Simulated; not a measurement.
# Ta: symmetry broken, then relaxed

Aim: for Ta, disturb the structure and relax it again.

Program: an electronic-structure code. Level of theory: DFT PBEsol, scalar-relativistic, plane waves, PAW. These are calculated values, not measurements.

4 further runs of the same task are left out: 1 that didn't finish, 3 set aside as unsound or not needed.

## Step 1: The system as given

Symmetry: Im-3m, No. 229, cubic system. The conventional cell has a = 3.281 Å, b = 3.281 Å, c = 3.281 Å, α = 90.00°, β = 90.00°, γ = 90.00°. Ta (site symmetry m-3m) has 8 Ta at 2.84 Å as nearest neighbours.

Structure file:

```xyz
1
Lattice="-1.6403 1.6403 1.6403 1.6403 -1.6403 1.6403 1.6403 1.6403 -1.6403" Properties=species:S:1:pos:R:3 pbc="T T T"
Ta    0.0000    0.0000    0.0000
```

This cell was relaxed beforehand with the same method: volume 17.65 Å³/atom, gap on the mesh none (metal).

## Step 2: Zero of energy

The reference gives a free energy of -9806.5109 eV, pressure 0.34 GPa, largest force 0.000 eV/Å and gap on the mesh none (metal). It was computed beforehand with the settings of the runs below.

## Step 3: Breaking the symmetry

Cell sheared at random, sigma 0.1. Displacements in the unstrained cell, with the mean shift removed:

```tsv
atom	ux (Å)	uy (Å)	uz (Å)
Ta1	0.000	0.000	0.000
```

Strain (xx, yy, zz, yz, xz, xy; engineering shear): (0.0373, -0.0774, 0.0401, -0.1689, -0.1892, 0.1027).

## Step 4: The disturbed cell, one point

File input.yaml:

```yaml
crystal:
  lattice:
    - [-1.7723631688, 1.2905007977, 1.7226766248]
    - [1.4619612133, -1.5676172773, 1.689391149]
    - [1.9408873399, 1.7361414485, -1.9997931045]
  atoms:
    - { symbol: Ta, position: [0.0, 0.0, 0.0] }
basis:
  ecutwfc: 420
kpoints:
  mp_grid: { grid: [14, 14, 14] }
hamiltonian:
  xc: pbesol
scf:
  occupations: { method: gaussian, width: 0.15 }
output:
  forces: true
  stress: true
  eigenvalues: true
```

Started as:

```
dft run input.yaml --threads 1 --pin off --max-ram 2560MiB --backend cpu --events-out ev --progress --plain --runs-dir out
```

The program printed:

```text
Warning: RAYON_NUM_THREADS=1 ignored (pool sized by the plan → 1); use --threads N
Engine: dft, x86_64-unknown-linux-gnu
Pseudopotentials: kind: paw
Pseudopotential: Ta, paw, valence charge 13, recommended cutoff 420 eV (normal), Ta.paw
Functional definition: PBEsol
  exchange = pbesol_x
  correlation = pbesol_c
Crystal: 1 atoms, lattice volume = 17.260 Å³
Basis set: ecut = 420 eV, 345 PW (Γ), exchange–correlation on 40×40×48 points (8 copies of the dense FFT grid, shifted against one another)
Bands: 11, of which v1, the nominal top of the filled ones, is band 7 counted from 1 (6 counted from 0)
Symmetry: 2 space group operations
Space group: P-1 (ITA 2), of the structure as read, at distance tolerance 2.6e-5 Å
k-points: 1376 of 2744
Non-local potential: Ta, projectors of the file, l = 0: 3, l = 1: 2, l = 2: 2, l = 3: 1
PAW form: soft (Blöchl's): semilocal exchange-correlation on the pseudo side does not see the compensation charge
PAW frozen core: Ta, regenerated for the run's functional, and the local potential with it (the file was generated under x = pbe(κ = 0.804, μ = 0.2195149727645171), c = pbe(β = 0.06672455060314922))
PAW one-centre angular grid: Ta, 590 points (default); XC on 64 Gauss nodes
Initial density: superposition of atomic densities (neutral atoms: chi_scale 0, normalization atom), corrected by the library's trained network
Initial wavefunctions: pseudopotential atomic-orbital guess
Functional: x = pbesol(κ = 0.804, μ = 0.12345679012345678), c = pbesol(β = 0.046)
SCF iter   1: F=—  HF=-9806.203075 eV  |F-HF|=—  |Δ(HF+E_count)|=         —  Δρ=7.90e-3  dr2=8.17e-3  ethr=1.77e-3  ⟨swp⟩=5.1  Hψ=84480  notcnv=0
preconditioner: auto → none  [metal: Δε(μ)=0.002 eV  Ē_g=8.679 eV  σ=0.150 eV  W_gap=0.01  n_scr=4 (ndim 8)  ℏωp=20.0 eV  f_vac=0.000  D(μ)=1.08/eV (n_scr^D=12)  sad-step TF]
SCF iter   2: F=—  HF=-9806.201007 eV  |F-HF|=—  |Δ(HF+E_count)|=   2.07e-3  Δρ=4.59e-3  dr2=2.96e-3  ethr=6.28e-5  ⟨swp⟩=1.0  Hψ=26185  notcnv=0
SCF iter   3: F=—  HF=-9806.200008 eV  |F-HF|=—  |Δ(HF+E_count)|=   9.99e-4  Δρ=3.44e-4  dr2=8.86e-6  ethr=2.28e-5  ⟨swp⟩=2.2  Hψ=18071  notcnv=0
SCF iter   4: F=—  HF=-9806.200006 eV  |F-HF|=—  |Δ(HF+E_count)|=   2.70e-6  Δρ=5.02e-5  dr2=1.73e-7  ethr=6.81e-8  ⟨swp⟩=2.4  Hψ=23744  notcnv=0
iter 5 did not close the SCF: its close was put off for the readings that it lacked (scf_convergence_deferred on its scf_iter line)
SCF iter   5: F=-9806.200006 eV  HF=-9806.200006 eV  |F-HF|=3.82e-9  |Δ(HF+E_count)|=   2.89e-8  Δρ=9.28e-6  dr2=8.46e-9  ethr=1.33e-9  ⟨swp⟩=2.4  Hψ=20527  notcnv=0
SCF iter   6: F=-9806.200006 eV  HF=-9806.200006 eV  |F-HF|=1.67e-10  |Δ(HF+E_count)|=   1.70e-9  Δρ=2.13e-6  dr2=3.71e-10  ethr=6.51e-11  ⟨swp⟩=2.4  Hψ=50178  notcnv=0
SCF 1 converged in 6 iterations: F = -9806.200006 eV  dr2 = 3.71e-10
SCF converged after 6 iterations
Free energy (F): -9806.200006 eV
Harris-Foulkes:  -9806.200006 eV  (|F-HF|=1.67e-10)
Internal energy: -9806.187854 eV  (E = F + TS)
E sigma→0 (E₀):  -9806.193930 eV
Entropy (-TS):   -0.012151 eV (-12.151 meV/atom)
Fermi energy:    19.536947 eV
--- Per-component energies (eV) ---
  E_band       = -93.228902
  E_kinetic    = 368.824395
  E_local      = -543.467509  (includes V_loc(G=0)·N_el)
  E_nonlocal   = 18.972516
  E_hartree    = 191.604654
  E_xc         = -217.725582
  E_vxc        = -204.789680  (∫ρ·V_xc dr)
  E_paw        = -8273.200860  (= ΣΔE_a)
  E_vpaw       = -115.978231  (= ΣTr[D̂ρ^β])
  E_aug_tail   = 0.000144  (compensation charges beyond the density's cutoff)
  E_ewald      = -1351.409259
  E_core_change = 0.213646  (= ΣΔE_core)
  E_smearing   = -0.012151  (= −TS)
  E_closure    = 0.000000  (closes the sum)
  Σ components = -9806.200006   (vs F -9806.200006, Δ=0.00e0)
--- Forces (eV/Å), atoms counted from 1 ---
  atom   1  Ta     0.00000000     0.00000000     0.00000000
  max |Σ_I F_I| component: 0.00e0 eV/Å
--- Stress (GPa, compression-positive) ---
        6.722290      -3.301063      14.719146
       -3.301062      19.900998       9.418820
       14.719146       9.418820       6.162383
  P = ⅓ Tr σ = 10.9286 GPa (109.286 kbar)
--- Band table (eV; the first three rows and the last of 1376) ---
  k-point 0: bands = ["-47.5544", "-13.6854", "-13.3347", "-13.0477", "11.3900", "17.8120", "18.8724", "22.7443", "23.7591", "25.4090", "32.6226"]
  k-point 1: bands = ["-47.5450", "-13.6914", "-13.3457", "-13.1429", "11.6264", "17.9032", "18.9308", "22.6153", "23.7118", "25.1287", "32.9766"]
  k-point 2: bands = ["-47.5186", "-13.7364", "-13.4505", "-13.2996", "12.2824", "18.0464", "19.0882", "22.4124", "23.6472", "24.6351", "33.7746"]
  k-point 1375: bands = ["-47.2290", "-14.9122", "-14.3559", "-14.0284", "15.1867", "15.4800", "22.8380", "26.7205", "27.7485", "28.7187", "28.7848"]
```

It took 7.5 s on 1 thread of Intel Xeon 6975P-C (Granite Rapids), shared host; peak memory 0.59 GiB.

## Step 5: A run with other settings

File input.yaml:

```yaml
crystal:
  lattice:
    - [-0.93789382, 0.68290334, 0.91160085]
    - [0.77363625, -0.82954701, 0.89398694]
    - [1.02707294, 0.91872612, -1.05824452]
  atoms:
    - { symbol: Ta, position: [0.0, 0.0, 0.0] }
basis:
  ecutwfc: 420
kpoints:
  mp_grid: { grid: [14, 14, 14] }
hamiltonian:
  xc: pbesol
scf:
  occupations: { method: gaussian, width: 0.15 }
  max_iter: 100
output:
  forces: true
  eigenvalues: true
  stress: true
```

Started as:

```
dft run input.yaml --threads 1 --pin off --max-ram 2560MiB --backend cpu --events-out ev --progress --plain --runs-dir out
```

The program printed:

```text
Warning: RAYON_NUM_THREADS=1 ignored (pool sized by the plan → 1); use --threads N
[... 6 set-up lines as earlier in the session ...]
Crystal: 1 atoms, lattice volume = 2.558 Å³
Basis set: ecut = 420 eV, 49 PW (Γ), exchange–correlation on 20×20×24 points (8 copies of the dense FFT grid, shifted against one another)
Bands: 11, of which v1, the nominal top of the filled ones, is band 7 counted from 1 (6 counted from 0)
[... 1 set-up line as earlier in the session ...]
Space group: P-1 (ITA 2), of the structure as read, at distance tolerance 1.4e-5 Å
k-points: 1376 of 2744
[... 7 set-up lines as earlier in the session ...]
SCF iter   1: F=—  HF=-9576.992040 eV  |F-HF|=—  |Δ(HF+E_count)|=         —  Δρ=6.55e0  dr2=2.61e2  ethr=1.77e-3  ⟨swp⟩=6.0  Hψ=106909  notcnv=0
preconditioner: auto → none  [metal: Δε(μ)=0.023 eV  Ē_g=60.653 eV  σ=0.150 eV  W_gap=0.09  n_scr=0 (ndim 8)  ℏωp=67.8 eV  f_vac=0.068  D(μ)=0.14/eV (n_scr^D=0)]
SCF iter   2: F=—  HF=-9544.854629 eV  |F-HF|=—  |Δ(HF+E_count)|=    3.21e1  Δρ=2.14e0  dr2=2.16e1  ethr=1.77e-3  ⟨swp⟩=6.3  Hψ=68294  notcnv=0  defer=652
SCF iter   3: F=—  HF=-9592.804333 eV  |F-HF|=—  |Δ(HF+E_count)|=    4.79e1  Δρ=3.15e-1  dr2=2.65e-1  ethr=1.77e-3  ⟨swp⟩=5.7  Hψ=56591  notcnv=0  defer=662
SCF iter   4: F=—  HF=-9593.862950 eV  |F-HF|=—  |Δ(HF+E_count)|=    1.06e0  Δρ=3.60e-2  dr2=4.72e-3  ethr=1.77e-3  ⟨swp⟩=3.4  Hψ=38688  notcnv=0  defer=639
SCF iter   5: F=—  HF=-9593.859079 eV  |F-HF|=—  |Δ(HF+E_count)|=   3.87e-3  Δρ=2.10e-3  dr2=2.85e-5  ethr=3.63e-5  ⟨swp⟩=2.4  Hψ=24570  notcnv=0  defer=621
SCF iter   6: F=—  HF=-9593.859051 eV  |F-HF|=—  |Δ(HF+E_count)|=   2.78e-5  Δρ=3.61e-4  dr2=5.82e-7  ethr=2.19e-7  ⟨swp⟩=2.5  Hψ=21591  notcnv=0  defer=620
SCF iter   7: F=—  HF=-9593.859051 eV  |F-HF|=—  |Δ(HF+E_count)|=   2.22e-7  Δρ=1.12e-4  dr2=5.94e-8  ethr=7.69e-10  ⟨swp⟩=9.4  Hψ=112545  notcnv=0
SCF iter   8: F=-9593.859051 eV  HF=-9593.859051 eV  |F-HF|=3.09e-11  |Δ(HF+E_count)|=   2.34e-8  Δρ=2.13e-5  dr2=2.27e-9  ethr=4.57e-10  ⟨swp⟩=3.8  Hψ=41260  notcnv=0
SCF 1 converged in 8 iterations: F = -9593.859051 eV  dr2 = 2.27e-9
SCF converged after 8 iterations
Free energy (F): -9593.859051 eV
Harris-Foulkes:  -9593.859051 eV  (|F-HF|=3.09e-11)
Internal energy: -9593.857123 eV  (E = F + TS)
E sigma→0 (E₀):  -9593.858087 eV
Entropy (-TS):   -0.001929 eV (-1.929 meV/atom)
Fermi energy:    136.752959 eV
--- Per-component energies (eV) ---
  E_band       = 1150.712476
  E_kinetic    = 727.093396
  E_local      = 752.837938  (includes V_loc(G=0)·N_el)
  E_nonlocal   = 85.363101
  E_hartree    = 6.699950
  E_xc         = -280.021171
  E_vxc        = -277.250144  (∫ρ·V_xc dr)
  E_paw        = -8332.249785  (= ΣΔE_a)
  E_vpaw       = -150.731968  (= ΣTr[D̂ρ^β])
  E_aug_tail   = 0.000202  (compensation charges beyond the density's cutoff)
  E_ewald      = -2553.794401
  E_core_change = 0.213646  (= ΣΔE_core)
  E_smearing   = -0.001929  (= −TS)
  E_closure    = 0.000000  (closes the sum)
  Σ components = -9593.859051   (vs F -9593.859051, Δ=0.00e0)
--- Forces (eV/Å), atoms counted from 1 ---
  atom   1  Ta     0.00000000     0.00000000     0.00000000
  max |Σ_I F_I| component: 0.00e0 eV/Å
--- Stress (GPa, compression-positive) ---
    27613.123664     -35.271598    4866.684810
      -35.271594   28708.199997    2468.732001
     4866.684811    2468.732004   26914.520320
  P = ⅓ Tr σ = 27745.2813 GPa (277452.813 kbar)
--- Band table (eV; the first three rows and the last of 1376) ---
  k-point 0: bands = ["13.9650", "100.5073", "105.8817", "112.7769", "114.7025", "121.5321", "130.4180", "137.9434", "148.7799", "151.8521", "155.5321"]
  k-point 1: bands = ["14.5762", "99.8112", "103.5450", "108.9509", "113.5455", "126.3200", "131.2087", "137.5886", "145.7259", "154.7037", "157.6701"]
  k-point 2: bands = ["16.4175", "94.6139", "98.4371", "105.0454", "114.9696", "129.5510", "130.7412", "138.7236", "143.7773", "157.5505", "166.7602"]
  k-point 1375: bands = ["62.7455", "63.2707", "72.5648", "81.4585", "83.7767", "87.8588", "140.1102", "151.2755", "184.7415", "194.0070", "196.8216"]
```

It took 4.7 s on 1 thread of Intel Xeon 6975P-C (Granite Rapids), shared host; peak memory 0.4 GiB.

## Step 6: Can this result be trusted?

The run converged and reported no error. It gives a pressure of 27745 GPa, far from the sound run.

The structure is shrunk by the factor 0.529 between bohr and ångström. The shortest distance in the input is 1.38 Å.

Fix: give the lengths in the unit that the input reads.

```tsv
run	ending	energy change	pressure (GPa)	gap (eV)	force (eV/Å)	cycles	time
step 4	converged	0	10.9	0.00	0.00	6	7.5 s
altered	converged	+212.34 eV/atom	27745.3	0.00	0.00	8	4.7 s
```

Changing the structure moves the energy by +212.34 eV/atom, and the pressure goes from 10.9 to 27745.3 GPa. Cost: 8 SCF cycles against 6, 4.7 s against 7.5 s.

[end of part 1 of 2]
